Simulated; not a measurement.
# InP: a line through an energy map

One line of a two-coordinate grid on InP (P6_3mc, No. 186; 4 atoms in the cell): lattice constant c is varied, at lattice constant a (and b) = 3.997 Å.

Method: DFT PBE, scalar-relativistic, plane waves, PAW.

1 further run of the same task is left out (set aside as unsound or not needed).

**1. The structure to begin with**

Symmetry: P6_3mc, No. 186, hexagonal system. Conventional cell: a = 4.208 Å, b = 4.208 Å, c = 6.902 Å, α = 90.00°, β = 90.00°, γ = 120.00°. In (site symmetry 3m) is surrounded by 4 P at 2.58 to 2.59 Å. Around P (site symmetry 3m) lie 4 In at 2.58 to 2.59 Å.

As a file:

```xyz
4
Lattice="4.2077 0.0000 0.0000 -2.1038 3.6440 0.0000 0.0000 0.0000 6.9024" Properties=species:S:1:pos:R:3 pbc="T T T"
In    2.1038    1.2147    3.4519
In    0.0000    2.4293    0.0007
P     2.1038    1.2147    6.0389
P     0.0000    2.4293    2.5877
```

It goes back to an entry of the Materials Project, which need not be the stable form.

This cell was relaxed beforehand with the same method: volume 26.46 Å³/atom, gap on the mesh 0.50 eV.

**2. What is varied**

The energy is mapped over the lattice constants a and c of the conventional cell.

- lattice constant a (and b): 5 values from 3.997 to 4.418 Å
- lattice constant c: 5 values from 6.557 to 7.247 Å

Nothing else is relaxed (fractional coordinates fixed). Energies count from the relaxed crystal. Points are written as (first, second).

**3. The run at (3.997 Å, 6.557 Å)**

input.yaml reads:

```yaml
crystal:
  lattice:
    - [3.9973, 0.0, 0.0]
    - [-1.99865, 3.4617633466, 0.0]
    - [0.0, 0.0, 6.5573]
  atoms:
    - { symbol: In, position: [0.6666666667, 0.3333333333, 0.5000998319] }
    - { symbol: In, position: [0.3333333333, 0.6666666667, 9.98319e-05] }
    - { symbol: P, position: [0.6666666667, 0.3333333333, 0.8749011681] }
    - { symbol: P, position: [0.3333333333, 0.6666666667, 0.3749011681] }
basis:
  ecutwfc: 420
kpoints:
  mp_grid: { grid: [9, 9, 6] }
hamiltonian:
  xc: pbe
  pseudopotentials: { kind: paw, paw: { folder: soft_1 } }
scf:
  occupations: { method: gaussian, width: 0.05 }
output:
  forces: true
  stress: true
  eigenvalues: true
  write_density: true
  write_potential: true
  elf: true
  volumetric_format: npy
```

Run with:

```console
> dft run input.yaml --threads 1 --pin off --max-ram 2048MiB --backend cpu --events-out ev --progress --plain --runs-dir out
```

Output:

```text
Warning: RAYON_NUM_THREADS=1 ignored (pool sized by the plan → 1); use --threads N
Engine: dft, aarch64-unknown-linux-gnu
Pseudopotentials: kind: paw
Pseudopotential: In, paw, valence charge 13, recommended cutoff 420 eV (normal), <dir>
Pseudopotential: P, paw, valence charge 5, recommended cutoff 420 eV (normal), <dir>
Functional definition: PBE
  parameter kappa = 0.804
  parameter beta = 0.06672455060314922
  exchange = pbe_x(kappa = kappa, mu = beta*pi^2/3)
  correlation = pbe_c(beta = beta)
Crystal: 4 atoms, lattice volume = 90.738 Å³
Basis set: ecut = 420 eV, 1761 PW (Γ), exchange–correlation on 54×54×90 points (8 copies of the dense FFT grid, shifted against one another)
Bands: 22, of which v1, the nominal top of the filled ones, is band 18 counted from 1 (17 counted from 0)
Symmetry: 12 space group operations
Space group: P63mc (ITA 186), of the structure as read, at distance tolerance 4.5e-5 Å
k-points: 48 of 486 (time reversal used)
Non-local potential: In, projectors of the file, l = 0: 2, l = 1: 2, l = 2: 2, l = 3: 1
Non-local potential: P, projectors of the file, l = 0: 2, l = 1: 2, l = 2: 1
PAW form: soft (Blöchl's): semilocal exchange-correlation on the pseudo side does not see the compensation charge
PAW one-centre angular grid: In, 590 points (default); XC on 64 Gauss nodes
PAW one-centre angular grid: P, 110 points (default); XC on 64 Gauss nodes
Initial density: superposition of atomic densities (chi_scale 0.1, normalization cell, long waves kept (reshape's long-wave potential 0.00 eV rms))
Initial wavefunctions: pseudopotential atomic-orbital guess
Functional: x = pbe(κ = 0.804, μ = 0.2195149727645171), c = pbe(β = 0.06672455060314922)
SCF iter   1: F=—  HF=-12708.149126 eV  |F-HF|=—  |Δ(HF+E_count)|=         —  Δρ=3.93e-2  dr2=1.99e0  ethr=3.10e-3  ⟨swp⟩=8.1  Hψ=6191  notcnv=0
preconditioner: auto → Resta (q_TF=auto, 2.339 Å⁻¹)  ε∞=4.0  [insulator: Δε(μ)=1.634 eV  Ē_g=13.458 eV  σ=0.050 eV  W_gap=1.00  n_scr=22 (ndim 8)  ℏωp=23.4 eV  f_vac=0.000  D(μ)=0.00/eV (n_scr^D=0)  ε∞_Penn≈4.0]
SCF iter   2: F=—  HF=-12707.661617 eV  |F-HF|=—  |Δ(HF+E_count)|=   4.88e-1  Δρ=2.09e-2  dr2=4.23e-1  ethr=3.10e-3  ⟨swp⟩=2.5  Hψ=1887  notcnv=0
SCF iter   3: F=—  HF=-12707.593711 eV  |F-HF|=—  |Δ(HF+E_count)|=   6.79e-2  Δρ=4.63e-3  dr2=2.30e-2  ethr=1.18e-3  ⟨swp⟩=2.8  Hψ=1603  notcnv=0
SCF iter   4: F=—  HF=-12707.598097 eV  |F-HF|=—  |Δ(HF+E_count)|=   4.39e-3  Δρ=1.16e-3  dr2=2.10e-3  ethr=6.40e-5  ⟨swp⟩=2.5  Hψ=1857  notcnv=0
SCF iter   5: F=—  HF=-12707.599621 eV  |F-HF|=—  |Δ(HF+E_count)|=   1.52e-3  Δρ=4.62e-4  dr2=2.09e-4  ethr=5.82e-6  ⟨swp⟩=2.1  Hψ=1773  notcnv=0
SCF iter   6: F=—  HF=-12707.599991 eV  |F-HF|=—  |Δ(HF+E_count)|=   3.70e-4  Δρ=5.71e-5  dr2=3.11e-6  ethr=5.81e-7  ⟨swp⟩=2.0  Hψ=1456  notcnv=0
SCF iter   7: F=—  HF=-12707.599975 eV  |F-HF|=—  |Δ(HF+E_count)|=   1.58e-5  Δρ=1.13e-5  dr2=1.33e-7  ethr=8.63e-9  ⟨swp⟩=3.4  Hψ=2026  notcnv=0
SCF iter   8: F=-12707.599975 eV  HF=-12707.599975 eV  |F-HF|=6.35e-9  |Δ(HF+E_count)|=   3.07e-7  Δρ=2.11e-6  dr2=5.00e-9  ethr=2.78e-10  ⟨swp⟩=13.0  Hψ=8699  notcnv=0
SCF 1 converged in 8 iterations: F = -12707.599975 eV  dr2 = 5.00e-9
SCF converged after 8 iterations
Free energy (F): -12707.599975 eV
Harris-Foulkes:  -12707.599975 eV  (|F-HF|=6.35e-9)
Internal energy: -12707.599975 eV  (E = F + TS)
E sigma→0 (E₀):  -12707.599975 eV
Fermi energy:    9.161345 eV
--- Per-component energies (eV) ---
  E_band       = -62.792553
  E_kinetic    = 583.743074
  E_local      = -2540.813404  (includes V_loc(G=0)·N_el)
  E_nonlocal   = 720.126909
  E_hartree    = 1026.070336
  E_xc         = -434.344478
  E_vxc        = -304.498441  (∫ρ·V_xc dr)
  E_paw        = -9537.543460  (= ΣΔE_a)
  E_vpaw       = -573.492609  (= ΣTr[D̂ρ^β])
  E_aug_tail   = 0.000303  (compensation charges beyond the density's cutoff)
  E_ewald      = -2524.839255
  E_smearing   = -0.000000  (= −TS)
  E_closure    = -0.000000  (closes the sum)
  Σ components = -12707.599975   (vs F -12707.599975, Δ=0.00e0)
--- Forces (eV/Å), atoms counted from 1 ---
  atom   1  In     0.00000000     0.00000000     0.04332586
  atom   2  In    -0.00000000    -0.00000000     0.04332586
  atom   3  P     -0.00000000     0.00000000    -0.04332868
  atom   4  P      0.00000000    -0.00000000    -0.04332868
  max |Σ_I F_I| component: 5.65e-6 eV/Å
--- Stress (GPa, compression-positive) ---
       12.979770      -0.000000       0.000000
        0.000000      12.979770       0.000000
        0.000000       0.000000      13.076223
  P = ⅓ Tr σ = 13.0119 GPa (130.119 kbar)
--- Band table (eV; the first three rows and the last of 48) ---
  k-point 0: bands = ["-6.1940", "-6.0104", "-6.0013", "-6.0013", "-5.9695", "-5.9695", "-5.8228", "-5.8228", "-5.7733", "-5.7733", "-3.8608", "-1.7501", "2.0979", "7.2741", "7.2741", "8.3608", "8.4795", "8.4795", "9.8419", "9.9297", "12.4029", "12.4029"]
  k-point 1: bands = ["-6.1827", "-6.0242", "-5.9998", "-5.9998", "-5.9722", "-5.9722", "-5.8189", "-5.8189", "-5.7761", "-5.7761", "-3.7668", "-1.9965", "2.4992", "7.3407", "7.3407", "7.5079", "8.3791", "8.3791", "10.0044", "10.4882", "12.4752", "12.4752"]
  k-point 2: bands = ["-6.1514", "-6.0603", "-5.9952", "-5.9952", "-5.9792", "-5.9792", "-5.8087", "-5.8087", "-5.7840", "-5.7840", "-3.4922", "-2.5219", "3.4812", "6.1421", "7.5306", "7.5306", "8.1240", "8.1240", "10.2256", "10.8588", "12.6891", "12.6891"]
  k-point 47: bands = ["-6.2177", "-6.2177", "-5.9228", "-5.9228", "-5.9156", "-5.9156", "-5.8078", "-5.8078", "-5.8016", "-5.8016", "-1.1122", "-1.1122", "2.2796", "2.2796", "4.6778", "4.6778", "6.7783", "6.7783", "11.1678", "11.1678", "13.0879", "13.0879"]
```

Run time: 22 s. Hardware: 1 thread of Arm Neoverse N1, shared host; peak memory 0.34 GiB.

Density in a lattice plane of the grid's cell (edges 4.00 and 6.56 Å, at 0.333 of the third edge), which holds In and P.

Ten even steps from '0' (0.03 e/Å³) to '9' (9.75 e/Å³):
```
00000000000000
00000000000000
00000000000000
00000000000000
00000000000000
00000000000000
00000000000000
00000000122100
00000001476310
00000002699510
00000001476310
00000000122100
00000000000000
00000000000000
00000000000000
00000000000000
00000000000000
00000000000000
00000000000000
00000000000000
```
Columns run along the first of these edges and rows up along the second, over one cell in 14 and 20 even steps from the bottom left corner. Atoms in the plane (fractional): In at (0.67, 0.50), P at (0.67, 0.87).

ELF in the same plane.

Ten even steps from ' ' (0.00) to '@' (0.88):
```
++::::::--**%%@@##--==%%@@%%
**--::::==##@@%%--    ++@@@@
**--::::==##%%##::    ==%%%%
++::....--**%%%%##++**##%%##
--..    ::==##%%@@@@@@@@%%**
::      ..::++**########**==
..      ....::--::::::----::
::........::::::::....::::::
::--------::::::      ..::::
--++**++++--::..        ::::
++######**==::::      ..::::
**########++--::::..::::::--
**########**--::::::::::::==
++********++--::::::::::::==
--==++++==--::....    ....::
::------::....            ..
..::::::....              ..
::::::::::::::::--------::::
::::::::::--++**########**==
--::::::::==##%%%%%%%%%%%%**
```
Columns run along the first of these edges and rows up along the second, over one cell in 14 and 20 even steps from the bottom left corner. Atoms in the plane (fractional): In at (0.67, 0.50), P at (0.67, 0.87).

Both are smooth fields of the valence electrons: close to the nuclei they are not physical.

The highest ELF values outside the cores: 0.89 on the P–In line, 0.9 Å from P; 0.89 in the shell around P, 0.8 Å from P.

That is 133 meV/atom from the zero.

**4. Grid point (3.997 Å, 6.730 Å)**

input.yaml: that of step 3 with these lines changed.

```diff
@@ -4,3 +4,3 @@
     - [-1.99865, 3.4617633466, 0.0]
-    - [0.0, 0.0, 6.5573]
+    - [0.0, 0.0, 6.7299]
   atoms:
```

Run with:

```console
> dft run input.yaml --threads 1 --pin off --max-ram 2048MiB --backend cpu --events-out ev --progress --plain --runs-dir out
```

Output:

```text
Warning: RAYON_NUM_THREADS=1 ignored (pool sized by the plan → 1); use --threads N
[... 9 set-up lines as earlier in the session ...]
Crystal: 4 atoms, lattice volume = 93.126 Å³
Basis set: ecut = 420 eV, 1847 PW (Γ), exchange–correlation on 54×54×90 points (8 copies of the dense FFT grid, shifted against one another)
Bands: 22, of which v1, the nominal top of the filled ones, is band 18 counted from 1 (17 counted from 0)
[... 2 set-up lines as earlier in the session ...]
k-points: 48 of 486 (time reversal used)
[... 8 set-up lines as earlier in the session ...]
SCF iter   1: F=—  HF=-12708.275546 eV  |F-HF|=—  |Δ(HF+E_count)|=         —  Δρ=3.82e-2  dr2=1.95e0  ethr=3.10e-3  ⟨swp⟩=7.9  Hψ=6116  notcnv=0
preconditioner: auto → Resta (q_TF=auto, 2.329 Å⁻¹)  ε∞=4.0  [insulator: Δε(μ)=1.425 eV  Ē_g=13.355 eV  σ=0.050 eV  W_gap=1.00  n_scr=22 (ndim 8)  ℏωp=23.1 eV  f_vac=0.000  D(μ)=0.00/eV (n_scr^D=0)  ε∞_Penn≈4.0]
SCF iter   2: F=—  HF=-12707.805392 eV  |F-HF|=—  |Δ(HF+E_count)|=   4.70e-1  Δρ=2.03e-2  dr2=4.09e-1  ethr=3.10e-3  ⟨swp⟩=2.5  Hψ=1877  notcnv=0
SCF iter   3: F=—  HF=-12707.742146 eV  |F-HF|=—  |Δ(HF+E_count)|=   6.32e-2  Δρ=4.58e-3  dr2=2.31e-2  ethr=1.14e-3  ⟨swp⟩=2.7  Hψ=1583  notcnv=0
SCF iter   4: F=—  HF=-12707.746565 eV  |F-HF|=—  |Δ(HF+E_count)|=   4.42e-3  Δρ=1.12e-3  dr2=2.02e-3  ethr=6.42e-5  ⟨swp⟩=2.5  Hψ=1852  notcnv=0
SCF iter   5: F=—  HF=-12707.748067 eV  |F-HF|=—  |Δ(HF+E_count)|=   1.50e-3  Δρ=4.52e-4  dr2=2.07e-4  ethr=5.60e-6  ⟨swp⟩=2.2  Hψ=1876  notcnv=0
SCF iter   6: F=—  HF=-12707.748433 eV  |F-HF|=—  |Δ(HF+E_count)|=   3.66e-4  Δρ=5.60e-5  dr2=3.12e-6  ethr=5.75e-7  ⟨swp⟩=2.0  Hψ=1440  notcnv=0
SCF iter   7: F=—  HF=-12707.748419 eV  |F-HF|=—  |Δ(HF+E_count)|=   1.38e-5  Δρ=1.12e-5  dr2=1.45e-7  ethr=8.68e-9  ⟨swp⟩=3.2  Hψ=1822  notcnv=0
SCF iter   8: F=-12707.748419 eV  HF=-12707.748419 eV  |F-HF|=9.05e-9  |Δ(HF+E_count)|=   3.85e-7  Δρ=2.43e-6  dr2=6.77e-9  ethr=2.78e-10  ⟨swp⟩=12.9  Hψ=8696  notcnv=0
SCF 1 converged in 8 iterations: F = -12707.748419 eV  dr2 = 6.77e-9
SCF converged after 8 iterations
Free energy (F): -12707.748419 eV
Harris-Foulkes:  -12707.748419 eV  (|F-HF|=9.05e-9)
Internal energy: -12707.748419 eV  (E = F + TS)
E sigma→0 (E₀):  -12707.748419 eV
Fermi energy:    8.704868 eV
--- Per-component energies (eV) ---
  E_band       = -73.202429
  E_kinetic    = 581.673980
  E_local      = -2572.679085  (includes V_loc(G=0)·N_el)
  E_nonlocal   = 719.915007
  E_hartree    = 1037.289262
  E_xc         = -433.490454
  E_vxc        = -303.366765  (∫ρ·V_xc dr)
  E_paw        = -9537.428519  (= ΣΔE_a)
  E_vpaw       = -573.325121  (= ΣTr[D̂ρ^β])
  E_aug_tail   = 0.000302  (compensation charges beyond the density's cutoff)
  E_ewald      = -2503.028913
  E_smearing   = -0.000000  (= −TS)
  E_closure    = -0.000000  (closes the sum)
  Σ components = -12707.748419   (vs F -12707.748419, Δ=0.00e0)
--- Forces (eV/Å), atoms counted from 1 ---
  atom   1  In    -0.00000000     0.00000000     0.37718109
  atom   2  In     0.00000000    -0.00000000     0.37718109
  atom   3  P      0.00000000     0.00000000    -0.37719369
  atom   4  P      0.00000000    -0.00000000    -0.37719369
  max |Σ_I F_I| component: 2.52e-5 eV/Å
--- Stress (GPa, compression-positive) ---
       11.873953       0.000000       0.000000
       -0.000000      11.873953       0.000000
        0.000000      -0.000000       7.081613
  P = ⅓ Tr σ = 10.2765 GPa (102.765 kbar)
--- Band table (eV; the first three rows and the last of 48) ---
  k-point 0: bands = ["-6.4498", "-6.3051", "-6.3051", "-6.2957", "-6.2792", "-6.2792", "-6.1290", "-6.1290", "-6.0882", "-6.0882", "-4.0251", "-2.1517", "1.9124", "7.0715", "7.0715", "7.9352", "8.1402", "8.1402", "9.2680", "9.7266", "12.1462", "12.1695"]
  k-point 1: bands = ["-6.4403", "-6.3071", "-6.3038", "-6.3038", "-6.2813", "-6.2813", "-6.1258", "-6.1258", "-6.0906", "-6.0906", "-3.9391", "-2.3587", "2.2691", "7.0490", "7.1312", "7.1312", "8.0525", "8.0525", "9.7936", "9.9845", "12.0666", "12.2399"]
  k-point 2: bands = ["-6.4139", "-6.3373", "-6.2998", "-6.2998", "-6.2868", "-6.2868", "-6.1176", "-6.1176", "-6.0973", "-6.0973", "-3.6886", "-2.8155", "3.1680", "5.7005", "7.3012", "7.3012", "7.8283", "7.8283", "9.9892", "10.4781", "12.4002", "12.4448"]
  k-point 47: bands = ["-6.5017", "-6.5017", "-6.2309", "-6.2309", "-6.2067", "-6.2067", "-6.1184", "-6.1184", "-6.1104", "-6.1104", "-1.3630", "-1.3630", "2.0528", "2.0528", "4.4264", "4.4264", "6.4041", "6.4041", "10.6426", "10.6426", "12.6264", "12.6264"]
```

It took 23 s on 1 thread of Arm Neoverse N1, shared host; peak memory 0.34 GiB.

Density in a lattice plane of the grid's cell (edges 4.00 and 6.73 Å, at 0.333 of the third edge), which holds In and P.

Values in e/Å³, 12 rows by 8 columns:
```
0.28 0.19 0.20 0.37 0.73 0.36 0.52 0.62
0.20 0.10 0.11 0.29 0.65 0.38 0.50 0.54
0.10 0.04 0.05 0.14 0.40 0.67 0.61 0.29
0.07 0.03 0.04 0.10 0.26 0.46 0.41 0.19
0.12 0.07 0.07 0.18 0.89 3.61 2.83 0.49
0.23 0.17 0.18 0.33 2.67 9.36 7.45 1.29
0.28 0.28 0.28 0.31 0.90 3.60 2.82 0.55
0.20 0.24 0.23 0.19 0.19 0.28 0.25 0.18
0.10 0.13 0.12 0.09 0.06 0.05 0.05 0.06
0.07 0.09 0.09 0.06 0.04 0.04 0.04 0.05
0.12 0.16 0.15 0.11 0.12 0.13 0.13 0.11
0.23 0.26 0.25 0.26 0.40 0.52 0.50 0.34
```
Columns run along the first of these edges and rows up along the second, over one cell in 8 and 12 even steps from the bottom left corner. Atoms in the plane (fractional): In at (0.67, 0.50), P at (0.67, 0.87).

ELF in the same plane.

Values, 12 rows by 8 columns:
```
0.56 0.22 0.26 0.71 0.81 0.09 0.26 0.84
0.57 0.18 0.25 0.69 0.73 0.12 0.24 0.78
0.33 0.06 0.10 0.48 0.79 0.88 0.86 0.71
0.14 0.04 0.05 0.22 0.35 0.34 0.35 0.32
0.21 0.17 0.18 0.21 0.24 0.12 0.16 0.23
0.33 0.52 0.50 0.27 0.16 0.00 0.01 0.22
0.55 0.69 0.68 0.41 0.23 0.12 0.16 0.23
0.57 0.63 0.63 0.48 0.23 0.23 0.22 0.29
0.33 0.47 0.45 0.26 0.11 0.08 0.08 0.14
0.14 0.23 0.21 0.11 0.05 0.04 0.04 0.06
0.21 0.21 0.21 0.23 0.35 0.41 0.40 0.30
0.33 0.22 0.23 0.48 0.78 0.73 0.75 0.73
```
Columns run along the first of these edges and rows up along the second, over one cell in 8 and 12 even steps from the bottom left corner. Atoms in the plane (fractional): In at (0.67, 0.50), P at (0.67, 0.87).

Both are smooth fields of the valence electrons: close to the nuclei they are not physical.

Outside the cores ELF peaks at 0.89 on the P–In line, 0.8 Å from P; 0.89 in the shell around P, 0.8 Å from P.

Energy on the map's scale: 96 meV/atom.

(Continued in part 2 of 2.)
